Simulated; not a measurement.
**GaH4+ (singlet): correlated methods under varied settings at distance Ga1–H2 = 2.868 Å**

Aim: run GaH4+ (singlet) at one geometry under a spread of methods and options, and see what each costs and gives.

The runs use an electronic-structure code, Gaussian basis; the settings change from run to run.

35 further runs of the same task are left out: 22 for a known fault of the program, 10 that didn't finish, 3 set aside as unsound or not needed.

## (1) The geometry

The geometry derives from a PBE0/def2-TZVP stationary point (not a proven minimum). One bond is set to the value named and the two fragments are kept rigid. No spin-orbit coupling is included. The filled d shell of Ga may be among the frozen orbitals whatever the setting's name suggests; the logs give the count.

5 atoms, charge 1, spin multiplicity 1.

Atoms are counted from 1 here; the program's logs count them from 0.

Bond lengths: Ga1–H4 1.527 Å, H3–H5 0.765 Å.

## (2) MP2 on RHF/6-31G*

The input, in.yaml:

```yaml
crystal:
  periodic: [false, false, false]
  atoms:
    - {symbol: Ga, position_ang: [0.000000, -0.018241, -0.053482]}
    - {symbol: H, position_ang: [0.000000, 2.837210, -0.321477]}
    - {symbol: H, position_ang: [0.000000, 0.364281, 2.108602]}
    - {symbol: H, position_ang: [0.000000, -1.538914, -0.196203]}
    - {symbol: H, position_ang: [0.000000, -0.400763, 2.108602]}
basis:
  gaussian: {orbitals: "6-31G*", point_charges: [{charge: 0.50, position_ang: [2.950, -0.786, -0.989]}]}
total_charge: 1
magnetization: {spin_polarized: false}
correlation: {method: mp2, electrons: valence}
scf: {lower_state_search: off}
output: {forces: true}
```

Command:

```bash
$ dft run in.yaml --threads 1 --pin off --events-out ev --progress --plain --max-ram 2393MiB
```

What it wrote:

```text
Functional definition: HF
  name "HF"
  cite "Fock, Z. Phys. 61, 126 (1930) doi:10.1007/BF01340294"
  parent pbe
  exchange = exact_x
  correlation = 0
these checks for a lower state are left out or cut short: starts, cluster_reference, orbital_swaps, neighbouring_geometries, increment
439 factors; integrals over basis functions are off by at most 1.2e-3 eV
mean field evaluation 1: about -52373.9364 eV, gradient 9.4e0 eV
mean field evaluation 2: about -52373.9418 eV, gradient 9.4e0 eV
mean field evaluation 4: about -52374.7022 eV, gradient 2.1e0 eV
mean field evaluation 8: about -52374.7199 eV, gradient 4.0e-5 eV
mean field -52374.71993699 eV, -1924.7354568242 hartree, gradient 2.5e-6 eV, S^2 0.000000; 0 other end points of the search recorded, 0 dependent functions left out; unrestricted orbitals would lower it
9 core orbitals not correlated: weight in the atoms' cores, before any rotation towards them, 1.000 or more for the frozen orbitals, at most 0.000 for the correlated occupied ones
reference -52374.71993699 eV, -1924.7354568242 hartree; 8, 8 occupied and 26, 26 virtual orbitals, 439 factors
second order -7.25840981 eV of doubles, -0.00000000 eV of singles
the calculation of the forces begins
Total energy: -52381.97834680 eV, -1925.0021984647 hartree
Atom 0 at     0.000000    -0.018241    -0.053482 Å, force    -0.578078     2.905460    -0.096459 eV/Å
Atom 1 at     0.000000     2.837210    -0.321477 Å, force     0.016790    -1.956209     0.160137 eV/Å
Atom 2 at     0.000000     0.364281     2.108602 Å, force    -0.016671    -0.413186     0.073085 eV/Å
Atom 3 at     0.000000    -1.538914    -0.196203 Å, force     0.079315    -0.752651    -0.075894 eV/Å
Atom 4 at     0.000000    -0.400763     2.108602 Å, force    -0.027047     0.376689     0.143245 eV/Å
Dipole moment:    -0.129720     0.331291     0.232641 e Å
Checks for a lower state left out: starts, cluster_reference, orbital_swaps, neighbouring_geometries, increment
```

It took 0.69 s on 1 thread of Arm Neoverse V1, shared host.

## (3) MP2 on RHF/STO-3G

Changes to in.yaml since step 2:

```diff
@@ -9,7 +9,5 @@
 basis:
-  gaussian: {orbitals: "6-31G*", point_charges: [{charge: 0.50, position_ang: [2.950, -0.786, -0.989]}]}
+  gaussian: {orbitals: STO-3G}
 total_charge: 1
 magnetization: {spin_polarized: false}
-correlation: {method: mp2, electrons: valence}
-scf: {lower_state_search: off}
-output: {forces: true}
+correlation: {method: mp2, electrons: outside_noble_gas}
```

The command is unchanged.

What it wrote:

```text
Functional definition: HF
  name "HF"
  cite "Fock, Z. Phys. 61, 126 (1930) doi:10.1007/BF01340294"
  parent pbe
  exchange = exact_x
  correlation = 0
221 factors; integrals over basis functions are off by at most 8.7e-5 eV
mean field evaluation 1: about -51773.7910 eV, gradient 8.2e0 eV
mean field evaluation 2: about -51773.7831 eV, gradient 8.2e0 eV
mean field evaluation 4: about -51774.3726 eV, gradient 9.1e-1 eV
mean field evaluation 8: about -51774.3800 eV, gradient 9.5e-3 eV
mean field evaluation 16: about -51774.3770 eV, gradient 2.1e-1 eV
mean field -51774.37976325 eV, -1902.6733623644 hartree, gradient 5.4e-6 eV, S^2 0.000000; 3 other end points of the search recorded, 0 dependent functions left out; unrestricted orbitals would lower it
mean field evaluation 32: about -51777.4187 eV, gradient 5.3e0 eV
unrestricted determinant -51779.36344205 eV, -1902.8565091824 hartree, S^2 1.2979
14 core orbitals not correlated, not the lowest: weight in the atoms' cores, before any rotation towards them, 0.536 or more for the frozen orbitals, at most 0.349 for the correlated occupied ones
reference -51774.37976325 eV, -1902.6733623644 hartree; 3, 3 occupied and 5, 5 virtual orbitals, 221 factors
second order -1.77823651 eV of doubles, -0.00000000 eV of singles
WARN: the method's energy lies above the unrestricted determinant's, so it is not that of the lowest state
Total energy: -51776.15799976 eV, -1902.7387113507 hartree
```

Wall time 0.3 s (1 thread of Arm Neoverse V1, shared host).

The report marks this result as in doubt.

## (4) CCSD on RHF/cc-pVDZ

Changes to in.yaml since step 3:

```diff
@@ -9,5 +9,7 @@
 basis:
-  gaussian: {orbitals: STO-3G}
+  gaussian: {orbitals: cc-pVDZ}
 total_charge: 1
 magnetization: {spin_polarized: false}
-correlation: {method: mp2, electrons: outside_noble_gas}
+correlation: {method: ccsd, electrons: all, diis_vectors: 1}
+scf: {lower_state_search: light}
+output: {forces: true}
```

Same command.

What it wrote:

```text
Functional definition: HF
  name "HF"
  cite "Fock, Z. Phys. 61, 126 (1930) doi:10.1007/BF01340294"
  parent pbe
  exchange = exact_x
  correlation = 0
492 factors; integrals over basis functions are off by at most 1.5e-3 eV
mean field evaluation 1: about -52383.2326 eV, gradient 8.0e0 eV
mean field evaluation 2: about -52383.2388 eV, gradient 8.0e0 eV
mean field evaluation 4: about -52383.7966 eV, gradient 6.3e-1 eV
mean field evaluation 8: about -52383.8001 eV, gradient 1.8e-4 eV
mean field evaluation 16: about -52383.8001 eV, gradient 8.8e-7 eV
mean field -52383.80014979 eV, -1925.0691484897 hartree, gradient 8.8e-7 eV, S^2 0.000000; 0 other end points of the search recorded, 0 dependent functions left out; unrestricted orbitals would lower it
unrestricted determinant -52385.39010028 eV, -1925.1275780925 hartree, S^2 0.9024
reference -52383.80014979 eV, -1925.0691484897 hartree; 17, 17 occupied and 30, 30 virtual orbitals, 492 factors
second order -3.28596696 eV of doubles, -0.00000000 eV of singles
cycle   1  -3.79930748 eV  change   -7.1e-1 eV  update   1.2e-1
cycle   2  -4.50313392 eV  change   -7.0e-1 eV  update   7.4e-2
cycle   3  -4.58196039 eV  change   -7.9e-2 eV  update   2.5e-2
cycle   4  -4.59788616 eV  change   -1.6e-2 eV  update   8.9e-3
cycle   5  -4.58900173 eV  change    8.9e-3 eV  update   4.3e-3
cycle   6  -4.59156125 eV  change   -2.6e-3 eV  update   2.4e-3
cycle   7  -4.59138844 eV  change    1.7e-4 eV  update   1.6e-3
cycle   8  -4.59322395 eV  change   -1.8e-3 eV  update   9.6e-4
cycle   9  -4.59357645 eV  change   -3.5e-4 eV  update   5.7e-4
cycle  10  -4.59418511 eV  change   -6.1e-4 eV  update   3.4e-4
cycle  11  -4.59433435 eV  change   -1.5e-4 eV  update   2.2e-4
cycle  12  -4.59457563 eV  change   -2.4e-4 eV  update   1.4e-4
cycle  13  -4.59466603 eV  change   -9.0e-5 eV  update   8.9e-5
cycle  14  -4.59475617 eV  change   -9.0e-5 eV  update   5.2e-5
cycle  15  -4.59478018 eV  change   -2.4e-5 eV  update   3.2e-5
cycle  16  -4.59481391 eV  change   -3.4e-5 eV  update   2.1e-5
cycle  17  -4.59482873 eV  change   -1.5e-5 eV  update   1.4e-5
cycle  18  -4.59484466 eV  change   -1.6e-5 eV  update   8.3e-6
cycle  19  -4.59484915 eV  change   -4.5e-6 eV  update   5.0e-6
cycle  20  -4.59485424 eV  change   -5.1e-6 eV  update   3.1e-6
WARN: these amplitudes may be one of several solutions (largest doubles amplitude 0.44, level shift 1.31 eV)
the calculation of the forces begins
Total energy: -52388.39500403 eV, -1925.2380062685 hartree
Atom 0 at     0.000000    -0.018241    -0.053482 Å, force    -0.000000     2.002963    -0.292115 eV/Å
Atom 1 at     0.000000     2.837210    -0.321477 Å, force    -0.000000    -1.317648     0.119456 eV/Å
Atom 2 at     0.000000     0.364281     2.108602 Å, force    -0.000000     0.225995     0.087188 eV/Å
Atom 3 at     0.000000    -1.538914    -0.196203 Å, force    -0.000000    -0.670155    -0.065221 eV/Å
Atom 4 at     0.000000    -0.400763     2.108602 Å, force     0.000000    -0.241155     0.150692 eV/Å
Dipole moment:    -0.000000     0.055908     0.214699 e Å
```

It took 4.8 s on 1 thread of Arm Neoverse V1, shared host.

From the report: correlation -4.5949 eV; T1 0.015; largest double amplitude 0.44. The report flags that the cluster equations may have other roots.

## (5) CASCI(2,5)/cc-pVDZ

Changes to in.yaml since step 4:

```diff
@@ -11,5 +11,2 @@
 total_charge: 1
-magnetization: {spin_polarized: false}
-correlation: {method: ccsd, electrons: all, diis_vectors: 1}
-scf: {lower_state_search: light}
-output: {forces: true}
+correlation: {active_space: {window: {electrons: 2, orbitals: 5}, fixed_orbitals: true}}
```

Launched as before.

What it wrote:

```text
Functional definition: HF
  name "HF"
  cite "Fock, Z. Phys. 61, 126 (1930) doi:10.1007/BF01340294"
  parent pbe
  exchange = exact_x
  correlation = 0
492 factors; integrals over basis functions are off by at most 1.5e-3 eV
mean field evaluation 1: about -52383.2326 eV, gradient 8.0e0 eV
mean field evaluation 2: about -52383.2388 eV, gradient 8.0e0 eV
mean field evaluation 4: about -52383.7966 eV, gradient 6.3e-1 eV
mean field evaluation 8: about -52383.8001 eV, gradient 1.8e-4 eV
mean field -52383.80014979 eV, -1925.0691484897 hartree, gradient 8.8e-7 eV, S^2 0.000000; 0 other end points of the search recorded, 0 dependent functions left out
reference -52383.80014979 eV, -1925.0691484897 hartree; 17, 17 occupied and 30, 30 virtual orbitals, 492 factors
state -52385.22597027 eV, -1925.1215464258 hartree
Total energy: -52385.22597027 eV, -1925.1215464258 hartree
```

It took 0.39 s on 1 thread of Arm Neoverse V1, shared host.

From the report: 17 determinants; active occupations 1.67, 0.33, 0.00, 0.00, 0.00.

## (6) BCCD(T) on UHF/def2-SVP

Changes to in.yaml since step 5:

```diff
@@ -9,4 +9,6 @@
 basis:
-  gaussian: {orbitals: cc-pVDZ}
+  gaussian: {orbitals: def2-SVP, point_charges: [{charge: 0.50, position_ang: [2.980, -0.231, -0.531]}]}
 total_charge: 1
-correlation: {active_space: {window: {electrons: 2, orbitals: 5}, fixed_orbitals: true}}
+magnetization: {spin_polarized: true, initial_magnetization: 0}
+correlation: {method: bccd_t, electrons: valence}
+output: {forces: true}
```

Same command.

What it wrote:

```text
Functional definition: HF
  name "HF"
  cite "Fock, Z. Phys. 61, 126 (1930) doi:10.1007/BF01340294"
  parent pbe
  exchange = exact_x
  correlation = 0
529 factors; integrals over basis functions are off by at most 1.0e-3 eV
mean field evaluation 1: about -52375.0132 eV, gradient 6.3e0 eV
mean field evaluation 2: about -52375.0179 eV, gradient 6.3e0 eV
mean field evaluation 4: about -52375.6914 eV, gradient 1.2e0 eV
mean field evaluation 8: about -52375.7029 eV, gradient 1.0e-3 eV
mean field evaluation 16: about -52377.2201 eV, gradient 3.4e-4 eV
mean field evaluation 32: about -52375.6192 eV, gradient 2.6e0 eV
mean field evaluation 64: about -52377.2201 eV, gradient 1.1e-2 eV
mean field evaluation 96: about -52373.9931 eV, gradient 1.2e0 eV
mean field evaluation 128: about -52372.4555 eV, gradient 7.6e0 eV
mean field -52377.22005544 eV, -1924.8273344826 hartree, gradient 1.5e-6 eV, S^2 0.897645; 6 other end points of the search recorded, 0 dependent functions left out
determinant -52377.22005544 eV, -1924.8273344826 hartree, with singles and doubles -52382.99507745 eV, -1925.0395626270 hartree
determinant -52374.18130046 eV, -1924.7156622968 hartree, with singles and doubles -52379.83231088 eV, -1924.9233330992 hartree
9 core orbitals not correlated: weight in the atoms' cores, before any rotation towards them, 1.000 or more for the frozen orbitals, at most 0.000 for the correlated occupied ones
reference -52377.22005544 eV, -1924.8273344826 hartree; 8, 8 occupied and 35, 35 virtual orbitals, 529 factors
second order -5.51661573 eV of doubles, -0.00000000 eV of singles
cycle   1  -5.73405773 eV  change   -1.6e-1 eV  update   2.7e-2
cycle   2  -5.74488569 eV  change   -1.1e-2 eV  update   1.5e-2
cycle   3  -5.75044364 eV  change   -5.6e-3 eV  update   1.3e-2
cycle   4  -5.77522184 eV  change   -2.5e-2 eV  update   1.1e-2
cycle   5  -5.83156321 eV  change   -5.6e-2 eV  update   9.8e-3
cycle   6  -5.83633965 eV  change   -4.8e-3 eV  update   1.1e-2
cycle   7  -5.82468478 eV  change    1.2e-2 eV  update   1.1e-2
cycle   8  -5.99454543 eV  change   -1.7e-1 eV  update   8.2e-3
cycle   9  -5.87544248 eV  change    1.2e-1 eV  update   2.3e-2
cycle  10  -5.98133817 eV  change   -1.1e-1 eV  update   6.5e-3
cycle  11  -5.91954391 eV  change    6.2e-2 eV  update   1.6e-2
cycle  12  -5.94899970 eV  change   -2.9e-2 eV  update   7.8e-3
cycle  13  -5.86572679 eV  change    8.3e-2 eV  update   9.2e-3
cycle  14  -5.86908610 eV  change   -3.4e-3 eV  update   1.3e-3
cycle  15  -5.88381329 eV  change   -1.5e-2 eV  update   1.1e-3
cycle  16  -5.85223056 eV  change    3.2e-2 eV  update   1.6e-3
cycle  17  -5.88840479 eV  change   -3.6e-2 eV  update   1.9e-3
cycle  18  -5.89473768 eV  change   -6.3e-3 eV  update   1.2e-3
cycle  19  -5.87128940 eV  change    2.3e-2 eV  update   1.4e-3
cycle  20  -5.88891998 eV  change   -1.8e-2 eV  update   5.7e-4
cycle  21  -5.88369469 eV  change    5.2e-3 eV  update   8.0e-4
cycle  22  -5.88336174 eV  change    3.3e-4 eV  update   4.1e-4
cycle  23  -5.87712276 eV  change    6.2e-3 eV  update   3.4e-4
cycle  24  -5.87695793 eV  change    1.6e-4 eV  update   2.3e-4
cycle  25  -5.87453712 eV  change    2.4e-3 eV  update   2.5e-4
cycle  26  -5.88532841 eV  change   -1.1e-2 eV  update   4.2e-4
cycle  27  -5.87682828 eV  change    8.5e-3 eV  update   3.1e-4
cycle  28  -5.87659648 eV  change    2.3e-4 eV  update   3.3e-4
cycle  29  -5.88212888 eV  change   -5.5e-3 eV  update   3.5e-4
cycle  30  -5.88299255 eV  change   -8.6e-4 eV  update   4.4e-5
cycle  31  -5.88264046 eV  change    3.5e-4 eV  update   8.4e-5
cycle  32  -5.88224960 eV  change    3.9e-4 eV  update   5.2e-5
cycle  33  -5.88230250 eV  change   -5.3e-5 eV  update   1.7e-5
cycle  34  -5.88221474 eV  change    8.8e-5 eV  update   1.6e-5
cycle  35  -5.88216591 eV  change    4.9e-5 eV  update   6.7e-6
cycle  36  -5.88216587 eV  change    4.0e-8 eV  update   1.5e-6
perturbative correction -0.30143217 eV, -0.0110774281 hartree
the calculation of the forces begins
Total energy: -52383.40365349 eV, -1925.0545775195 hartree
Atom 0 at     0.000000    -0.018241    -0.053482 Å, force    -0.678536     2.146504    -0.012843 eV/Å
Atom 1 at     0.000000     2.837210    -0.321477 Å, force     0.031146    -1.404122     0.120173 eV/Å
Atom 2 at     0.000000     0.364281     2.108602 Å, force    -0.020375     0.252218     0.037110 eV/Å
Atom 3 at     0.000000    -1.538914    -0.196203 Å, force     0.036389    -0.705515    -0.088976 eV/Å
Atom 4 at     0.000000    -0.400763     2.108602 Å, force    -0.036616    -0.254754     0.097468 eV/Å
Dipole moment:    -0.164363     0.111548     0.250821 e Å
```

Wall time 16 s (1 thread of Arm Neoverse V1, shared host); peak memory 0.25 GiB.

From the report: ⟨S²⟩ of the determinant 0.898 (pure singlet: 0.00); correlation -6.1836 eV; largest double amplitude 0.41. The determinant is far from a pure spin state, so its energy mixes those of several spin states (harmless only where they are near-degenerate, as at dissociation).

## (7) The runs in one table

Where basis and cores are those of an earlier FCI/cc-pVDZ run (-52387.8769 eV), and the state is the same kind, the miss against it is given. † marks a result that the program doubts.

| level | correlated | functions | energy (eV) | from FCI (meV) | time |
| --- | --- | --- | --- | --- | --- |
| MP2 on RHF/6-31G* (beside a point charge) | valence | 43 | -52381.9783 |  | 0.69 s |
| MP2 on RHF/STO-3G † | outside noble gas | 22 | -51776.1580 |  | 0.3 s |
| CCSD on RHF/cc-pVDZ † | all | 47 | -52388.3950 |  | 4.8 s |
| CASCI(2,5)/cc-pVDZ |  | 47 | -52385.2260 | 2650.9 | 0.39 s |
| BCCD(T) on UHF/def2-SVP (beside a point charge) | valence | 52 | -52383.4037 |  | 16 s |

## (8) What came out

| quantity | value |
| --- | --- |
| runs | 5 |
| quickest | MP2 on RHF/STO-3G †, 0.3 s |
| slowest | BCCD(T) on UHF/def2-SVP (beside a point charge), 16 s |

In words: Total energies in different bases, with other cores or another treatment of relativity can't be set against each other. BCCD(T) on UHF/def2-SVP (beside a point charge) took 53 times as long as MP2 on RHF/STO-3G †; the jobs differ in more than the method. Hartree-Fock, CASSCF and CASCI lack dynamic correlation by design.
